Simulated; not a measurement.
# CH₄ClFSi: single points with varied inputs

Aim: run CH₄ClFSi under a spread of inputs, and see what each costs and gives.

Program: an electronic-structure code, Gaussian basis. Level of theory: the settings change from run to run. These are calculated values, not measurements.

### Step 1. The geometry

An earlier PBE0-D4 in a triple-zeta def2 set relaxation fixed the geometry.

SMILES `FC([SiH3])Cl`, 8 atoms, charge 0, spin multiplicity 1.

Atoms are counted from 1 here; the program's logs count them from 0.

Bond lengths: F1–C2 1.369 Å, C2–Si3 1.908 Å, C2–Cl4 1.781 Å, C2–H5 1.092 Å, Si3–H6 1.485 Å, Si3–H7 1.482 Å, Si3–H8 1.481 Å. Angles: F1–C2–Si3 110.8°, F1–C2–Cl4 109.2°, F1–C2–H5 107.8°, Si3–C2–Cl4 108.9°, Si3–C2–H5 114.1°, Cl4–C2–H5 105.8°, C2–Si3–H6 108.5°, C2–Si3–H7 107.7°, C2–Si3–H8 108.1°, H6–Si3–H7 110.2°, H6–Si3–H8 110.9°, H7–Si3–H8 111.3°.

### Step 2. SVWN5/def2-TZVP

Set apart from the defaults: coordinates scaled by 1.12, finite nuclei, the search for lower states set to off.

Contents of in.yaml:

```yaml
crystal:
  periodic: [false, false, false]
  atoms:
    - {symbol: F, position_ang: [-1.712014, 1.279329, 0.118168]}
    - {symbol: C, position_ang: [-0.497884, 0.689958, -0.610051]}
    - {symbol: Si, position_ang: [0.616205, -0.591746, 0.686329]}
    - {symbol: Cl, position_ang: [-1.123809, -0.368591, -2.181297]}
    - {symbol: H, position_ang: [0.149409, 1.619934, -1.070898]}
    - {symbol: H, position_ang: [1.107210, 0.291876, 2.007175]}
    - {symbol: H, position_ang: [1.935258, -1.142834, -0.158153]}
    - {symbol: H, position_ang: [-0.371111, -1.842103, 1.146232]}
basis:
  gaussian: {orbitals: def2-TZVP, nuclear_model: gaussian}
hamiltonian: {xc: {name: SVWN5}}
scf: {lower_state_search: off}
```

Started as:

```console
dft run in.yaml --threads 2 --pin off --events-out ev --progress --plain --max-ram 4352MiB
```

Standard output:

```text
Functional definition: SVWN5
  name "SVWN5"
  cite "Dirac, Proc. Camb. Phil. Soc. 26, 376 (1930) doi:10.1017/S0305004100016108"
  cite "Slater, Phys. Rev. 81, 385 (1951) doi:10.1103/PhysRev.81.385"
  cite "Vosko, Wilk & Nusair, Can. J. Phys. 58, 1200 (1980) doi:10.1139/p80-159"
  exchange = slater_x
  correlation = vwn5_c
these checks for a lower state are left out or cut short: stability, starts, cluster_reference, orbital_swaps, neighbouring_geometries, increment
1020 factors; their error is unknown
mean field evaluation 1: about -24117.5413 eV, gradient 3.1e1 eV
mean field evaluation 2: about -24111.5062 eV, gradient 5.9e1 eV
mean field evaluation 4: about -24119.7498 eV, gradient 3.6e0 eV
mean field evaluation 8: about -24119.7777 eV, gradient 1.3e-1 eV
mean field evaluation 16: about -24119.7609 eV, gradient 2.3e-4 eV
mean field -24119.76091133 eV, -886.3848645302 hartree, gradient 3.9e-6 eV, S^2 0.000000; 0 other end points of the search recorded, 0 dependent functions left out
reference -24119.76094914 eV, -886.3848659197 hartree; 25, 25 occupied and 135, 135 virtual orbitals, 1020 factors
Total energy: -24119.76094914 eV, -886.3848659197 hartree
Checks for a lower state left out: stability, starts, cluster_reference, orbital_swaps, neighbouring_geometries, increment
```

It took 0.75 s on 2 threads of AMD EPYC 7B13, shared host.

### Step 3. PBE/6-31++G**

This run has D4 dispersion, high accuracy, the search for lower states set to off.

Contents of in.yaml:

```yaml
crystal:
  periodic: [false, false, false]
  atoms:
    - {symbol: F, position_ang: [-1.528584, 1.142258, 0.105507]}
    - {symbol: C, position_ang: [-0.444539, 0.616034, -0.544688]}
    - {symbol: Si, position_ang: [0.550183, -0.528345, 0.612794]}
    - {symbol: Cl, position_ang: [-1.003401, -0.329099, -1.947587]}
    - {symbol: H, position_ang: [0.133401, 1.446370, -0.956159]}
    - {symbol: H, position_ang: [0.988580, 0.260604, 1.792120]}
    - {symbol: H, position_ang: [1.727909, -1.020387, -0.141208]}
    - {symbol: H, position_ang: [-0.331349, -1.644735, 1.023422]}
basis:
  gaussian: {orbitals: "6-31++G**"}
hamiltonian: {xc: {name: PBE}, dispersion: d4}
accuracy: high
scf: {lower_state_search: off}
```

Launched as before.

Standard output:

```text
Functional definition: PBE
  name "PBE"
  cite "Perdew, Burke & Ernzerhof, Phys. Rev. Lett. 77, 3865 (1996) doi:10.1103/PhysRevLett.77.3865"
  parent pbe
  parameter kappa = 0.804
  parameter beta = 0.06672455060314922
  exchange = pbe_x(kappa = kappa, mu = beta*pi^2/3)
  correlation = pbe_c(beta = beta)
these checks for a lower state are left out or cut short: stability, starts, cluster_reference, orbital_swaps, neighbouring_geometries, increment
2274 factors; integrals over basis functions are off by at most 4.0e-9 eV
mean field evaluation 1: about -24200.8581 eV, gradient 4.0e1 eV
mean field evaluation 2: about -24194.7039 eV, gradient 6.4e1 eV
mean field evaluation 4: about -24204.8176 eV, gradient 4.2e0 eV
mean field evaluation 8: about -24204.8416 eV, gradient 2.9e-1 eV
mean field evaluation 16: about -24204.8418 eV, gradient 7.1e-6 eV
mean field -24204.84178785 eV, -889.5115290724 hartree, gradient 6.6e-8 eV, S^2 0.000000; 0 other end points of the search recorded, 0 dependent functions left out
reference -24204.84179382 eV, -889.5115292918 hartree; 25, 25 occupied and 83, 83 virtual orbitals, 2274 factors
Total energy: -24205.00452823 eV, -889.5175096712 hartree
Checks for a lower state left out: stability, starts, cluster_reference, orbital_swaps, neighbouring_geometries, increment
```

It took 3.1 s on 2 threads of AMD EPYC 7B13, shared host; peak memory 0.27 GiB.

### Step 4. revPBE/def2-mTZVP

Set apart from the defaults: charge -1, multiplicity 2, atoms shaken by 0.08 Å, a point charge of -1.00 e beside it, relativity set to scalar.

Contents of in.yaml:

```yaml
crystal:
  periodic: [false, false, false]
  atoms:
    - {symbol: F, position_ang: [-1.488163, 1.188820, 0.176440]}
    - {symbol: C, position_ang: [-0.359028, 0.599276, -0.444874]}
    - {symbol: Si, position_ang: [0.446447, -0.464940, 0.660745]}
    - {symbol: Cl, position_ang: [-0.989200, -0.420848, -2.013186]}
    - {symbol: H, position_ang: [0.127330, 1.449087, -0.993609]}
    - {symbol: H, position_ang: [1.042031, 0.315661, 1.954679]}
    - {symbol: H, position_ang: [1.651956, -1.240086, 0.047873]}
    - {symbol: H, position_ang: [-0.294110, -1.583233, 1.026123]}
basis:
  gaussian: {orbitals: def2-mTZVP, point_charges: [{charge: -1.00, position_ang: [6.535, -0.376, 0.318]}]}
total_charge: -1
magnetization: {spin_polarized: true, initial_magnetization: 1}
hamiltonian: {xc: {name: revPBE}, pseudopotentials: {relativity: scalar}}
output: {forces: true}
```

The command is unchanged.

Standard output:

```text
Functional definition: revPBE
  name "revPBE"
  cite "Zhang & Yang, Phys. Rev. Lett. 80, 890 (1998) doi:10.1103/PhysRevLett.80.890"
  cite "Perdew, Burke & Ernzerhof, Phys. Rev. Lett. 77, 3865 (1996) doi:10.1103/PhysRevLett.77.3865"
  parameter kappa = 1.245
  parameter beta = 0.06672455060314922
  exchange = pbe_x(kappa = kappa, mu = beta*pi^2/3)
  correlation = pbe_c(beta = beta)
946 factors; their error is unknown
mean field evaluation 1: about -24260.4365 eV, gradient 2.7e1 eV
mean field evaluation 2: about -24255.8264 eV, gradient 4.8e1 eV
mean field evaluation 4: about -24263.4610 eV, gradient 2.3e0 eV
mean field evaluation 8: about -24263.4959 eV, gradient 9.9e-2 eV
mean field evaluation 16: about -24263.4729 eV, gradient 1.9e-4 eV
mean field -24263.47285334 eV, -891.6661809878 hartree, gradient 3.5e-5 eV, S^2 0.751788; 3 other end points of the search recorded, 0 dependent functions left out
the calculation of the forces begins
reference -24263.47289953 eV, -891.6661826851 hartree; 26, 25 occupied and 68, 69 virtual orbitals, 946 factors
Total energy: -24263.47289953 eV, -891.6661826851 hartree
Relativity: scalar
Atom 0 at    -1.488163     1.188820     0.176440 Å, force    -1.227899     0.397364     0.480292 eV/Å
Atom 1 at    -0.359028     0.599276    -0.444874 Å, force     0.745672     4.118761     0.323576 eV/Å
Atom 2 at     0.446447    -0.464940     0.660745 Å, force     4.523708     0.512860     1.575872 eV/Å
Atom 3 at    -0.989200    -0.420848    -2.013186 Å, force    -1.896335    -2.314548    -3.896545 eV/Å
Atom 4 at     0.127330     1.449087    -0.993609 Å, force     0.138295    -0.799253     0.503993 eV/Å
Atom 5 at     1.042031     0.315661     1.954679 Å, force    -0.361977    -0.956618    -0.202158 eV/Å
Atom 6 at     1.651956    -1.240086     0.047873 Å, force    -0.397234     0.704102     0.167996 eV/Å
Atom 7 at    -0.294110    -1.583233     1.026123 Å, force    -1.782977    -1.660365     1.032788 eV/Å
Dipole moment:     0.256265     0.164521     0.268078 e Å
```

Wall time 2.9 s (2 threads of AMD EPYC 7B13, shared host).

Largest force 4.913 eV/Å, ⟨S²⟩ 0.752.

### Step 5. PBE0/aug-pcseg-2

Options: atoms shaken by 0.03 Å, finite nuclei, high accuracy.

Contents of in.yaml:

```yaml
crystal:
  periodic: [false, false, false]
  atoms:
    - {symbol: F, position_ang: [-1.535973, 1.154413, 0.115248]}
    - {symbol: C, position_ang: [-0.442791, 0.624284, -0.588492]}
    - {symbol: Si, position_ang: [0.542674, -0.518377, 0.644118]}
    - {symbol: Cl, position_ang: [-0.985180, -0.292111, -1.988369]}
    - {symbol: H, position_ang: [0.056571, 1.410938, -0.961813]}
    - {symbol: H, position_ang: [0.966374, 0.291227, 1.798143]}
    - {symbol: H, position_ang: [1.829755, -1.044903, -0.185423]}
    - {symbol: H, position_ang: [-0.333509, -1.666083, 1.040678]}
basis:
  gaussian: {orbitals: aug-pcseg-2, nuclear_model: gaussian}
hamiltonian: {xc: {name: PBE0}}
accuracy: high
output: {forces: true}
```

The command is unchanged.

Standard output:

```text
Functional definition: PBE0
  name "PBE0"
  cite "Adamo & Barone, J. Chem. Phys. 110, 6158 (1999) doi:10.1063/1.478522"
  cite "Perdew, Burke & Ernzerhof, Phys. Rev. Lett. 77, 3865 (1996) doi:10.1103/PhysRevLett.77.3865"
  parent pbe
  parameter a = 0.25
  parameter kappa = 0.804
  parameter beta = 0.06672455060314922
  exchange = (1 - a)*pbe_x(kappa = kappa, mu = beta*pi^2/3) + a*exact_x
  correlation = pbe_c(beta = beta)
4410 factors; integrals over basis functions are off by at most 3.5e-9 eV
mean field evaluation 1: about -24207.5974 eV, gradient 3.1e1 eV
mean field evaluation 2: about -24206.4703 eV, gradient 3.9e1 eV
mean field evaluation 4: about -24209.5979 eV, gradient 1.4e0 eV
mean field evaluation 8: about -24209.7629 eV, gradient 2.2e-1 eV
mean field evaluation 16: about -24209.7630 eV, gradient 1.2e-5 eV
mean field -24209.76297648 eV, -889.6923794188 hartree, gradient 2.7e-8 eV, S^2 0.000000; 0 other end points of the search recorded, 0 dependent functions left out
the calculation of the forces begins
reference -24209.76298129 eV, -889.6923795957 hartree; 25, 25 occupied and 259, 259 virtual orbitals, 4410 factors
Total energy: -24209.76298129 eV, -889.6923795957 hartree
Atom 0 at    -1.535973     1.154413     0.115248 Å, force     0.424222    -0.357135    -0.496731 eV/Å
Atom 1 at    -0.442791     0.624284    -0.588492 Å, force    -1.994431    -2.667740     2.387585 eV/Å
Atom 2 at     0.542674    -0.518377     0.644118 Å, force     1.025946    -0.556150    -1.596897 eV/Å
Atom 3 at    -0.985180    -0.292111    -1.988369 Å, force    -0.220718    -0.188274    -0.137007 eV/Å
Atom 4 at     0.056571     1.410938    -0.961813 Å, force     1.980197     2.839824    -1.251972 eV/Å
Atom 5 at     0.966374     0.291227     1.798143 Å, force     0.044161     0.076518     0.162675 eV/Å
Atom 6 at     1.829755    -1.044903    -0.185423 Å, force    -1.430990     0.568492     1.013043 eV/Å
Atom 7 at    -0.333509    -1.666083     1.040678 Å, force     0.171613     0.284464    -0.080697 eV/Å
Dipole moment:     0.338338     0.015417     0.124434 e Å
```

Wall time 43 s (2 threads of AMD EPYC 7B13, shared host); peak memory 2.5 GiB.

Largest force 4.098 eV/Å, dipole 1.73 D.

### Step 6. r2SCAN50/6-31G*

Options: D4 dispersion, the search for lower states set to full.

Contents of in.yaml:

```yaml
crystal:
  periodic: [false, false, false]
  atoms:
    - {symbol: F, position_ang: [-1.528584, 1.142258, 0.105507]}
    - {symbol: C, position_ang: [-0.444539, 0.616034, -0.544688]}
    - {symbol: Si, position_ang: [0.550183, -0.528345, 0.612794]}
    - {symbol: Cl, position_ang: [-1.003401, -0.329099, -1.947587]}
    - {symbol: H, position_ang: [0.133401, 1.446370, -0.956159]}
    - {symbol: H, position_ang: [0.988580, 0.260604, 1.792120]}
    - {symbol: H, position_ang: [1.727909, -1.020387, -0.141208]}
    - {symbol: H, position_ang: [-0.331349, -1.644735, 1.023422]}
basis:
  gaussian: {orbitals: "6-31G*"}
hamiltonian: {xc: {name: r2SCAN50}, dispersion: d4}
scf: {lower_state_search: full}
output: {forces: true}
```

Launched as before.

Standard output:

```text
Functional definition: r2SCAN50
  name "r2SCAN50"
  cite "Bursch, Neugebauer, Ehlert & Grimme, J. Chem. Phys. 156, 134105 (2022) doi:10.1063/5.0086040"
  cite "Furness, Kaplan, Ning, Perdew & Sun, J. Phys. Chem. Lett. 11, 8208 (2020) doi:10.1021/acs.jpclett.0c02405"
  cite "Furness, Kaplan, Ning, Perdew & Sun, J. Phys. Chem. Lett. 11, 9248 (2020) doi:10.1021/acs.jpclett.0c03077"
  parent r2scan
  parameter a = 0.5
  parameter k0 = 0.174
  parameter k1 = 0.065
  parameter a1 = 4.9479
  exchange = (1 - a)*r2scan_x(k0 = k0, k1 = k1, a1 = a1) + a*exact_x
  correlation = r2scan_c
731 factors; integrals over basis functions are off by at most 5.9e-4 eV
mean field evaluation 1: about -24212.1902 eV, gradient 1.8e1 eV
mean field evaluation 2: about -24212.5056 eV, gradient 1.9e1 eV
mean field evaluation 4: about -24213.1654 eV, gradient 2.0e0 eV
mean field evaluation 8: about -24213.1759 eV, gradient 1.2e-1 eV
mean field evaluation 16: about -24213.1760 eV, gradient 5.5e-5 eV
mean field -24213.17598787 eV, -889.8178052741 hartree, gradient 5.5e-5 eV, S^2 0.000000; 0 other end points of the search recorded, 0 dependent functions left out
the calculation of the forces begins
reference -24213.17599285 eV, -889.8178054570 hartree; 25, 25 occupied and 51, 51 virtual orbitals, 731 factors
Total energy: -24213.22623938 eV, -889.8196519831 hartree
Atom 0 at    -1.528584     1.142258     0.105507 Å, force     0.487038    -0.300173    -0.297189 eV/Å
Atom 1 at    -0.444539     0.616034    -0.544688 Å, force    -0.165258     0.289479     0.069790 eV/Å
Atom 2 at     0.550183    -0.528345     0.612794 Å, force    -0.009875    -0.006294     0.094986 eV/Å
Atom 3 at    -1.003401    -0.329099    -1.947587 Å, force    -0.019851     0.109790     0.134880 eV/Å
Atom 4 at     0.133401     1.446370    -0.956159 Å, force    -0.185305    -0.210741     0.130635 eV/Å
Atom 5 at     0.988580     0.260604     1.792120 Å, force    -0.071425    -0.110784    -0.169022 eV/Å
Atom 6 at     1.727909    -1.020387    -0.141208 Å, force    -0.161467     0.064981     0.095411 eV/Å
Atom 7 at    -0.331349    -1.644735     1.023422 Å, force     0.126143     0.163743    -0.059490 eV/Å
Dipole moment:     0.402053     0.042764     0.149206 e Å
```

Run time: 2.8 s. Hardware: 2 threads of AMD EPYC 7B13, shared host.

Largest force 0.645 eV/Å, dipole 2.07 D.

(Part 1 of 2 ends here.)
